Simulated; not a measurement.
**BGeNH (doublet): wB97M-V, B2PLYP, RPA-PBE over vertical spin and charge gaps and displaced geometries, cc-pVDZ**

How well do these functionals follow the top wave-function level for BGeNH (doublet) over vertical spin and charge gaps and displaced geometries?

The runs use an electronic-structure code, Gaussian basis; cc-pVDZ, all electrons in the functionals, frozen cores in the correlation of double hybrids and RPA.

The runs, in order: wB97M-V, B2PLYP, RPA-PBE, at charge 0, doublet; charge 0, quartet; charge 1, singlet; charge 1, triplet; displaced geometry v1; displaced geometry v2.

22 further runs of the same task are left out: 6 that didn't finish, 16 set aside as unsound or not needed.

## 1. The system

The geometry is a PBE0/def2-TZVP stationary point (not a proven minimum). No spin-orbit coupling is included. The filled d shell of Ge may be among the frozen orbitals whatever the setting's name suggests; the logs give the count.

4 atoms, charge 0, spin multiplicity 2.

Atoms are counted from 1 here; the program's logs count them from 0.

Bond lengths: B1–Ge2 1.930 Å, B1–H4 1.185 Å, Ge2–N3 1.703 Å. Angles: Ge2–B1–H4 141.1°, B1–Ge2–N3 148.6°.

No dispersion term is added; wB97M-V holds VV10 nonlocal correlation.

The geometry shown and the zero of energy belong to the point charge 0, doublet. The yardstick, UCCSD(T), and other wave-function levels (R restricted, U unrestricted, valence and pair active spaces) come from earlier runs.

## 2. wB97M-V, charge 0, doublet

in.yaml reads:

```yaml
crystal:
  periodic: [false, false, false]
  atoms:
    - {symbol: B, position_ang: [0.000000, -0.414955, 1.853398]}
    - {symbol: Ge, position_ang: [0.000000, 0.123435, 0.000170]}
    - {symbol: N, position_ang: [0.000000, -0.322903, -1.643461]}
    - {symbol: H, position_ang: [0.000000, 0.042257, 2.946652]}
basis:
  gaussian: {orbitals: cc-pVDZ}
magnetization: {spin_polarized: true, initial_magnetization: 1}
hamiltonian: {xc: {name: wB97M-V}}
output: {orbitals: {seedname: orbitals}}
```

The run is started by

```
$ dft run in.yaml --threads 1 --pin off --events-out ev --progress --plain --max-ram 2393MiB
```

The program printed (excerpt; [...] marks lines left out):

```text
Functional definition: wB97M-V
  name "wB97M-V"
  cite "Mardirossian & Head-Gordon, J. Chem. Phys. 144, 214110 (2016) doi:10.1063/1.4952647"
  cite "Becke, J. Chem. Phys. 107, 8554 (1997) doi:10.1063/1.475007"
  cite "Vydrov & Van Voorhis, J. Chem. Phys. 133, 244103 (2010) doi:10.1063/1.3521275"
  # Of w^i u^j: cxij and so on, Table III.
[...]
  gx(w, u) = 1 - cx + cx01*u + cx10*w
  gss(w, u) = css00 + css04*u^4 + css10*w + css20*w^2 + css43*w^4*u^3
  gos(w, u) = cos00 + cos10*w + (cos20 + cos21*u)*w^2 + (cos60 + cos61*u)*w^6
[...]
      + integral(e_c_pw_mod_opposite_spin*gos(b97_w_opposite, b97_u_opposite)) + vv10(b, c)
641 factors; integrals over basis functions are off by at most 1.3e-3 eV
176 factors; integrals over basis functions are off by at most 8.0e-6 eV
[...]
mean field -58689.98318965 eV, -2156.8171007201 hartree, gradient 2.2e-5 eV, S^2 1.161293; 5 other end points of the search recorded, 0 dependent functions left out
reference -58689.98322225 eV, -2156.8171019183 hartree; 23, 22 occupied and 37, 38 virtual orbitals, 641 factors
Total energy: -58689.98322225 eV, -2156.8171019183 hartree
```

It took 26 s on 1 thread of Arm Neoverse V2, shared host; peak memory 0.25 GiB.

From the report: ⟨S²⟩ of the determinant 1.161 (pure doublet: 0.75).

## 3. wB97M-V, charge 0, quartet

in.yaml: that of step 2 with these lines changed.

```diff
@@ -9,4 +9,4 @@
   gaussian: {orbitals: cc-pVDZ}
-magnetization: {spin_polarized: true, initial_magnetization: 1}
+magnetization: {spin_polarized: true, initial_magnetization: 3}
 hamiltonian: {xc: {name: wB97M-V}}
-output: {orbitals: {seedname: orbitals}}
+output: {forces: true, orbitals: {seedname: orbitals}}
```

Launched as before.

The program printed (excerpt; [...] marks lines left out):

```text
Functional definition: wB97M-V
  name "wB97M-V"
  cite "Mardirossian & Head-Gordon, J. Chem. Phys. 144, 214110 (2016) doi:10.1063/1.4952647"
  cite "Becke, J. Chem. Phys. 107, 8554 (1997) doi:10.1063/1.475007"
  cite "Vydrov & Van Voorhis, J. Chem. Phys. 133, 244103 (2010) doi:10.1063/1.3521275"
  # Of w^i u^j: cxij and so on, Table III.
[...]
  gx(w, u) = 1 - cx + cx01*u + cx10*w
  gss(w, u) = css00 + css04*u^4 + css10*w + css20*w^2 + css43*w^4*u^3
  gos(w, u) = cos00 + cos10*w + (cos20 + cos21*u)*w^2 + (cos60 + cos61*u)*w^6
[...]
      + integral(e_c_pw_mod_opposite_spin*gos(b97_w_opposite, b97_u_opposite)) + vv10(b, c)
641 factors; integrals over basis functions are off by at most 1.3e-3 eV
176 factors; integrals over basis functions are off by at most 8.0e-6 eV
[...]
mean field -58689.14392213 eV, -2156.7862582077 hartree, gradient 2.6e-6 eV, S^2 3.822534; 3 other end points of the search recorded, 0 dependent functions left out
[...]
reference -58689.14395429 eV, -2156.7862593896 hartree; 24, 21 occupied and 36, 39 virtual orbitals, 641 factors
Total energy: -58689.14395429 eV, -2156.7862593896 hartree
Atom 0 at     0.000000    -0.414955     1.853398 Å, force    -0.000000     0.336732    -0.699266 eV/Å
Atom 1 at     0.000000     0.123435     0.000170 Å, force     0.000000     0.350980     3.136652 eV/Å
Atom 2 at     0.000000    -0.322903    -1.643461 Å, force    -0.000000    -0.639714    -2.628247 eV/Å
Atom 3 at     0.000000     0.042257     2.946652 Å, force     0.000000    -0.047998     0.190860 eV/Å
Dipole moment:     0.000000     0.135793     0.332785 e Å
```

Wall time 32 s (1 thread of Arm Neoverse V2, shared host); peak memory 0.26 GiB.

From the report: ⟨S²⟩ of the determinant 3.823 (pure quartet: 3.75).

From charge 0, doublet: +19.4 kcal/mol.

## 4. wB97M-V, charge 1, singlet

in.yaml: that of step 3 with these lines changed.

```diff
@@ -9,4 +9,5 @@
   gaussian: {orbitals: cc-pVDZ}
-magnetization: {spin_polarized: true, initial_magnetization: 3}
+total_charge: 1
+magnetization: {spin_polarized: true, initial_magnetization: 0}
 hamiltonian: {xc: {name: wB97M-V}}
-output: {forces: true, orbitals: {seedname: orbitals}}
+output: {orbitals: {seedname: orbitals}}
```

Same command.

The program printed (excerpt; [...] marks lines left out):

```text
Functional definition: wB97M-V
  name "wB97M-V"
  cite "Mardirossian & Head-Gordon, J. Chem. Phys. 144, 214110 (2016) doi:10.1063/1.4952647"
  cite "Becke, J. Chem. Phys. 107, 8554 (1997) doi:10.1063/1.475007"
  cite "Vydrov & Van Voorhis, J. Chem. Phys. 133, 244103 (2010) doi:10.1063/1.3521275"
  # Of w^i u^j: cxij and so on, Table III.
[...]
  gx(w, u) = 1 - cx + cx01*u + cx10*w
  gss(w, u) = css00 + css04*u^4 + css10*w + css20*w^2 + css43*w^4*u^3
  gos(w, u) = cos00 + cos10*w + (cos20 + cos21*u)*w^2 + (cos60 + cos61*u)*w^6
[...]
      + integral(e_c_pw_mod_opposite_spin*gos(b97_w_opposite, b97_u_opposite)) + vv10(b, c)
641 factors; integrals over basis functions are off by at most 1.3e-3 eV
176 factors; integrals over basis functions are off by at most 8.0e-6 eV
[...]
mean field -58681.25613658 eV, -2156.4963874354 hartree, gradient 1.6e-5 eV, S^2 1.190882; 9 other end points of the search recorded, 0 dependent functions left out
reference -58681.25616956 eV, -2156.4963886472 hartree; 22, 22 occupied and 38, 38 virtual orbitals, 641 factors
Total energy: -58681.25616956 eV, -2156.4963886472 hartree
```

Wall time 52 s (1 thread of Arm Neoverse V2, shared host); peak memory 0.27 GiB.

From the report: ⟨S²⟩ of the determinant 1.191 (pure singlet: 0.00). The determinant is far from a pure spin state, so its energy mixes those of several spin states (harmless only where they are near-degenerate, as at dissociation).

From charge 0, doublet: +201.3 kcal/mol.

## 5. wB97M-V, charge 1, triplet

in.yaml: that of step 4 with these lines changed.

```diff
@@ -10,3 +10,3 @@
 total_charge: 1
-magnetization: {spin_polarized: true, initial_magnetization: 0}
+magnetization: {spin_polarized: true, initial_magnetization: 2}
 hamiltonian: {xc: {name: wB97M-V}}
```

Launched as before.

The program printed (excerpt; [...] marks lines left out):

```text
Functional definition: wB97M-V
  name "wB97M-V"
  cite "Mardirossian & Head-Gordon, J. Chem. Phys. 144, 214110 (2016) doi:10.1063/1.4952647"
  cite "Becke, J. Chem. Phys. 107, 8554 (1997) doi:10.1063/1.475007"
  cite "Vydrov & Van Voorhis, J. Chem. Phys. 133, 244103 (2010) doi:10.1063/1.3521275"
  # Of w^i u^j: cxij and so on, Table III.
[...]
  gx(w, u) = 1 - cx + cx01*u + cx10*w
  gss(w, u) = css00 + css04*u^4 + css10*w + css20*w^2 + css43*w^4*u^3
  gos(w, u) = cos00 + cos10*w + (cos20 + cos21*u)*w^2 + (cos60 + cos61*u)*w^6
[...]
      + integral(e_c_pw_mod_opposite_spin*gos(b97_w_opposite, b97_u_opposite)) + vv10(b, c)
641 factors; integrals over basis functions are off by at most 1.3e-3 eV
176 factors; integrals over basis functions are off by at most 8.0e-6 eV
[...]
mean field -58680.79453801 eV, -2156.4794240007 hartree, gradient 7.0e-6 eV, S^2 2.188141; 4 other end points of the search recorded, 0 dependent functions left out
reference -58680.79457142 eV, -2156.4794252285 hartree; 23, 21 occupied and 37, 39 virtual orbitals, 641 factors
Total energy: -58680.79457142 eV, -2156.4794252285 hartree
```

Run time: 22 s. Hardware: 1 thread of Arm Neoverse V2, shared host; peak memory 0.26 GiB.

From the report: ⟨S²⟩ of the determinant 2.188 (pure triplet: 2.00).

From charge 0, doublet: +211.9 kcal/mol.

## 6. wB97M-V, displaced geometry v1

in.yaml reads:

```yaml
crystal:
  periodic: [false, false, false]
  atoms:
    - {symbol: B, position_ang: [-0.005520, -0.408986, 1.869519]}
    - {symbol: Ge, position_ang: [-0.006353, 0.113261, 0.005138]}
    - {symbol: N, position_ang: [0.041611, -0.273767, -1.681106]}
    - {symbol: H, position_ang: [-0.061166, 0.028579, 2.938809]}
basis:
  gaussian: {orbitals: cc-pVDZ}
magnetization: {spin_polarized: true, initial_magnetization: 1}
hamiltonian: {xc: {name: wB97M-V}}
output: {orbitals: {seedname: orbitals}}
```

Launched as before.

The program printed (excerpt; [...] marks lines left out):

```text
Functional definition: wB97M-V
  name "wB97M-V"
  cite "Mardirossian & Head-Gordon, J. Chem. Phys. 144, 214110 (2016) doi:10.1063/1.4952647"
  cite "Becke, J. Chem. Phys. 107, 8554 (1997) doi:10.1063/1.475007"
  cite "Vydrov & Van Voorhis, J. Chem. Phys. 133, 244103 (2010) doi:10.1063/1.3521275"
  # Of w^i u^j: cxij and so on, Table III.
[...]
  gx(w, u) = 1 - cx + cx01*u + cx10*w
  gss(w, u) = css00 + css04*u^4 + css10*w + css20*w^2 + css43*w^4*u^3
  gos(w, u) = cos00 + cos10*w + (cos20 + cos21*u)*w^2 + (cos60 + cos61*u)*w^6
[...]
      + integral(e_c_pw_mod_opposite_spin*gos(b97_w_opposite, b97_u_opposite)) + vv10(b, c)
641 factors; integrals over basis functions are off by at most 1.2e-3 eV
177 factors; integrals over basis functions are off by at most 7.5e-6 eV
[...]
mean field -58689.94432060 eV, -2156.8156723091 hartree, gradient 1.7e-5 eV, S^2 1.227341; 7 other end points of the search recorded, 0 dependent functions left out
reference -58689.94435308 eV, -2156.8156735024 hartree; 23, 22 occupied and 37, 38 virtual orbitals, 641 factors
Total energy: -58689.94435308 eV, -2156.8156735024 hartree
```

Wall time 31 s (1 thread of Arm Neoverse V2, shared host); peak memory 0.25 GiB.

From the report: ⟨S²⟩ of the determinant 1.227 (pure doublet: 0.75).

From charge 0, doublet: +0.9 kcal/mol.

## 7. wB97M-V, displaced geometry v2

in.yaml reads:

```yaml
crystal:
  periodic: [false, false, false]
  atoms:
    - {symbol: B, position_ang: [0.134238, -0.416900, 1.844138]}
    - {symbol: Ge, position_ang: [-0.030637, 0.129864, 0.002504]}
    - {symbol: N, position_ang: [0.045984, -0.348898, -1.649308]}
    - {symbol: H, position_ang: [0.129092, -0.039007, 2.959020]}
basis:
  gaussian: {orbitals: cc-pVDZ}
magnetization: {spin_polarized: true, initial_magnetization: 1}
hamiltonian: {xc: {name: wB97M-V}}
output: {forces: true, orbitals: {seedname: orbitals}}
```

Same command.

The program printed (excerpt; [...] marks lines left out):

```text
Functional definition: wB97M-V
  name "wB97M-V"
  cite "Mardirossian & Head-Gordon, J. Chem. Phys. 144, 214110 (2016) doi:10.1063/1.4952647"
  cite "Becke, J. Chem. Phys. 107, 8554 (1997) doi:10.1063/1.475007"
  cite "Vydrov & Van Voorhis, J. Chem. Phys. 133, 244103 (2010) doi:10.1063/1.3521275"
  # Of w^i u^j: cxij and so on, Table III.
[...]
  gx(w, u) = 1 - cx + cx01*u + cx10*w
  gss(w, u) = css00 + css04*u^4 + css10*w + css20*w^2 + css43*w^4*u^3
  gos(w, u) = cos00 + cos10*w + (cos20 + cos21*u)*w^2 + (cos60 + cos61*u)*w^6
[...]
      + integral(e_c_pw_mod_opposite_spin*gos(b97_w_opposite, b97_u_opposite)) + vv10(b, c)
641 factors; integrals over basis functions are off by at most 1.1e-3 eV
176 factors; integrals over basis functions are off by at most 7.2e-6 eV
[...]
mean field -58689.97295398 eV, -2156.8167245664 hartree, gradient 1.5e-6 eV, S^2 1.209820; 7 other end points of the search recorded, 0 dependent functions left out
[...]
reference -58689.97298653 eV, -2156.8167257627 hartree; 23, 22 occupied and 37, 38 virtual orbitals, 641 factors
Total energy: -58689.97298653 eV, -2156.8167257627 hartree
Atom 0 at     0.134238    -0.416900     1.844138 Å, force     0.042984    -0.270684    -0.379854 eV/Å
Atom 1 at    -0.030637     0.129864     0.002504 Å, force     0.013186    -0.022468    -0.467706 eV/Å
Atom 2 at     0.045984    -0.348898    -1.649308 Å, force    -0.024984     0.101916     0.535733 eV/Å
Atom 3 at     0.129092    -0.039007     2.959020 Å, force    -0.031186     0.191236     0.311828 eV/Å
Dipole moment:    -0.010888     0.117861     0.726124 e Å
```

Run time: 35 s. Hardware: 1 thread of Arm Neoverse V2, shared host; peak memory 0.25 GiB.

From the report: ⟨S²⟩ of the determinant 1.210 (pure doublet: 0.75).

From charge 0, doublet: +0.2 kcal/mol.

## 8. B2PLYP, charge 0, doublet

in.yaml reads:

```yaml
crystal:
  periodic: [false, false, false]
  atoms:
    - {symbol: B, position_ang: [0.000000, -0.414955, 1.853398]}
    - {symbol: Ge, position_ang: [0.000000, 0.123435, 0.000170]}
    - {symbol: N, position_ang: [0.000000, -0.322903, -1.643461]}
    - {symbol: H, position_ang: [0.000000, 0.042257, 2.946652]}
basis:
  gaussian: {orbitals: cc-pVDZ}
magnetization: {spin_polarized: true, initial_magnetization: 1}
hamiltonian: {xc: {name: B2PLYP}}
correlation: {electrons: outside_noble_gas}
```

Same command.

The program printed (excerpt; [...] marks lines left out):

```text
Functional definition: B2PLYP
  name "B2PLYP"
  cite "Grimme, J. Chem. Phys. 124, 034108 (2006) doi:10.1063/1.2148954"
  cite "Becke, Phys. Rev. A 38, 3098 (1988) doi:10.1103/PhysRevA.38.3098"
  cite "Lee, Yang & Parr, Phys. Rev. B 37, 785 (1988) doi:10.1103/PhysRevB.37.785"
[...]
641 factors; integrals over basis functions are off by at most 1.3e-3 eV
[...]
mean field -58677.92277207 eV, -2156.3738885489 hartree, gradient 2.3e-6 eV, S^2 1.554659; 13 other end points of the search recorded, 0 dependent functions left out
16 core orbitals not correlated: weight in the atoms' cores, before any rotation towards them, 0.991 or more for the frozen orbitals, at most 0.007 for the correlated occupied ones
reference -58677.92289734 eV, -2156.3738931527 hartree; 7, 6 occupied and 37, 38 virtual orbitals, 641 factors
second order -9.54423375 eV of doubles, -0.00000000 eV of singles
Total energy: -58680.49984045 eV, -2156.4685940653 hartree
```

Run time: 22 s. Hardware: 1 thread of Arm Neoverse V2, shared host.

From the report: ⟨S²⟩ of the determinant 1.555 (pure doublet: 0.75). The determinant is far from a pure spin state, so its energy mixes those of several spin states (harmless only where they are near-degenerate, as at dissociation).

## 9. B2PLYP, charge 0, quartet

in.yaml: that of step 8 with these lines changed.

```diff
@@ -9,3 +9,3 @@
   gaussian: {orbitals: cc-pVDZ}
-magnetization: {spin_polarized: true, initial_magnetization: 1}
+magnetization: {spin_polarized: true, initial_magnetization: 3}
 hamiltonian: {xc: {name: B2PLYP}}
```

Launched as before.

The program printed (excerpt; [...] marks lines left out):

```text
Functional definition: B2PLYP
  name "B2PLYP"
  cite "Grimme, J. Chem. Phys. 124, 034108 (2006) doi:10.1063/1.2148954"
  cite "Becke, Phys. Rev. A 38, 3098 (1988) doi:10.1103/PhysRevA.38.3098"
  cite "Lee, Yang & Parr, Phys. Rev. B 37, 785 (1988) doi:10.1103/PhysRevB.37.785"
[...]
641 factors; integrals over basis functions are off by at most 1.3e-3 eV
[...]
mean field -58677.20577305 eV, -2156.3475393211 hartree, gradient 2.6e-6 eV, S^2 3.891556; 6 other end points of the search recorded, 0 dependent functions left out
16 core orbitals not correlated: weight in the atoms' cores, before any rotation towards them, 0.994 or more for the frozen orbitals, at most 0.007 for the correlated occupied ones
reference -58677.20589789 eV, -2156.3475439090 hartree; 8, 5 occupied and 36, 39 virtual orbitals, 641 factors
second order -8.87643885 eV of doubles, -0.00000000 eV of singles
Total energy: -58679.60253638 eV, -2156.4356187489 hartree
```

It took 11 s on 1 thread of Arm Neoverse V2, shared host.

From the report: ⟨S²⟩ of the determinant 3.892 (pure quartet: 3.75).

From charge 0, doublet: +20.7 kcal/mol.

## 10. B2PLYP, charge 1, singlet

in.yaml: that of step 9 with these lines changed.

```diff
@@ -9,3 +9,4 @@
   gaussian: {orbitals: cc-pVDZ}
-magnetization: {spin_polarized: true, initial_magnetization: 3}
+total_charge: 1
+magnetization: {spin_polarized: true, initial_magnetization: 0}
 hamiltonian: {xc: {name: B2PLYP}}
```

Launched as before.

The program printed (excerpt; [...] marks lines left out):

```text
Functional definition: B2PLYP
  name "B2PLYP"
  cite "Grimme, J. Chem. Phys. 124, 034108 (2006) doi:10.1063/1.2148954"
  cite "Becke, Phys. Rev. A 38, 3098 (1988) doi:10.1103/PhysRevA.38.3098"
  cite "Lee, Yang & Parr, Phys. Rev. B 37, 785 (1988) doi:10.1103/PhysRevB.37.785"
[...]
641 factors; integrals over basis functions are off by at most 1.3e-3 eV
[...]
mean field -58669.48371753 eV, -2156.0637590150 hartree, gradient 2.7e-6 eV, S^2 1.485868; 10 other end points of the search recorded, 0 dependent functions left out
16 core orbitals not correlated: weight in the atoms' cores, before any rotation towards them, 0.991 or more for the frozen orbitals, at most 0.008 for the correlated occupied ones
reference -58669.48384000 eV, -2156.0637635154 hartree; 6, 6 occupied and 38, 38 virtual orbitals, 641 factors
second order -8.34862597 eV of doubles, -0.00000000 eV of singles
Total energy: -58671.73796901 eV, -2156.1466012287 hartree
```

Wall time 17 s (1 thread of Arm Neoverse V2, shared host).

From the report: ⟨S²⟩ of the determinant 1.486 (pure singlet: 0.00). The determinant is far from a pure spin state, so its energy mixes those of several spin states (harmless only where they are near-degenerate, as at dissociation).

From charge 0, doublet: +202.1 kcal/mol.

## 11. B2PLYP, charge 1, triplet

in.yaml: that of step 10 with these lines changed.

```diff
@@ -10,3 +10,3 @@
 total_charge: 1
-magnetization: {spin_polarized: true, initial_magnetization: 0}
+magnetization: {spin_polarized: true, initial_magnetization: 2}
 hamiltonian: {xc: {name: B2PLYP}}
```

The command is unchanged.

The program printed (excerpt; [...] marks lines left out):

```text
Functional definition: B2PLYP
  name "B2PLYP"
  cite "Grimme, J. Chem. Phys. 124, 034108 (2006) doi:10.1063/1.2148954"
  cite "Becke, Phys. Rev. A 38, 3098 (1988) doi:10.1103/PhysRevA.38.3098"
  cite "Lee, Yang & Parr, Phys. Rev. B 37, 785 (1988) doi:10.1103/PhysRevB.37.785"
[...]
641 factors; integrals over basis functions are off by at most 1.3e-3 eV
[...]
mean field -58669.05799621 eV, -2156.0481140447 hartree, gradient 2.9e-6 eV, S^2 2.463176; 13 other end points of the search recorded, 0 dependent functions left out
16 core orbitals not correlated: weight in the atoms' cores, before any rotation towards them, 0.993 or more for the frozen orbitals, at most 0.007 for the correlated occupied ones
reference -58669.05811736 eV, -2156.0481184972 hartree; 7, 5 occupied and 37, 39 virtual orbitals, 641 factors
second order -8.20730637 eV of doubles, -0.00000000 eV of singles
Total energy: -58671.27409008 eV, -2156.1295539927 hartree
```

It took 25 s on 1 thread of Arm Neoverse V2, shared host.

From the report: ⟨S²⟩ of the determinant 2.463 (pure triplet: 2.00).

From charge 0, doublet: +212.8 kcal/mol.

## 12. B2PLYP, displaced geometry v1

in.yaml reads:

```yaml
crystal:
  periodic: [false, false, false]
  atoms:
    - {symbol: B, position_ang: [-0.005520, -0.408986, 1.869519]}
    - {symbol: Ge, position_ang: [-0.006353, 0.113261, 0.005138]}
    - {symbol: N, position_ang: [0.041611, -0.273767, -1.681106]}
    - {symbol: H, position_ang: [-0.061166, 0.028579, 2.938809]}
basis:
  gaussian: {orbitals: cc-pVDZ}
magnetization: {spin_polarized: true, initial_magnetization: 1}
hamiltonian: {xc: {name: B2PLYP}}
correlation: {electrons: outside_noble_gas}
```

The command is unchanged.

The program printed (excerpt; [...] marks lines left out):

```text
Functional definition: B2PLYP
  name "B2PLYP"
  cite "Grimme, J. Chem. Phys. 124, 034108 (2006) doi:10.1063/1.2148954"
  cite "Becke, Phys. Rev. A 38, 3098 (1988) doi:10.1103/PhysRevA.38.3098"
  cite "Lee, Yang & Parr, Phys. Rev. B 37, 785 (1988) doi:10.1103/PhysRevB.37.785"
[...]
641 factors; integrals over basis functions are off by at most 1.2e-3 eV
[...]
mean field -58677.91526522 eV, -2156.3736126775 hartree, gradient 2.5e-6 eV, S^2 1.598860; 10 other end points of the search recorded, 0 dependent functions left out
16 core orbitals not correlated: weight in the atoms' cores, before any rotation towards them, 0.992 or more for the frozen orbitals, at most 0.006 for the correlated occupied ones
reference -58677.91539114 eV, -2156.3736173046 hartree; 7, 6 occupied and 37, 38 virtual orbitals, 641 factors
second order -9.49667794 eV of doubles, -0.00000000 eV of singles
Total energy: -58680.47949418 eV, -2156.4678463535 hartree
```

Wall time 16 s (1 thread of Arm Neoverse V2, shared host).

From the report: ⟨S²⟩ of the determinant 1.599 (pure doublet: 0.75). The determinant is far from a pure spin state, so its energy mixes those of several spin states (harmless only where they are near-degenerate, as at dissociation).

From charge 0, doublet: +0.5 kcal/mol.

(Part 1 of 2 ends here.)
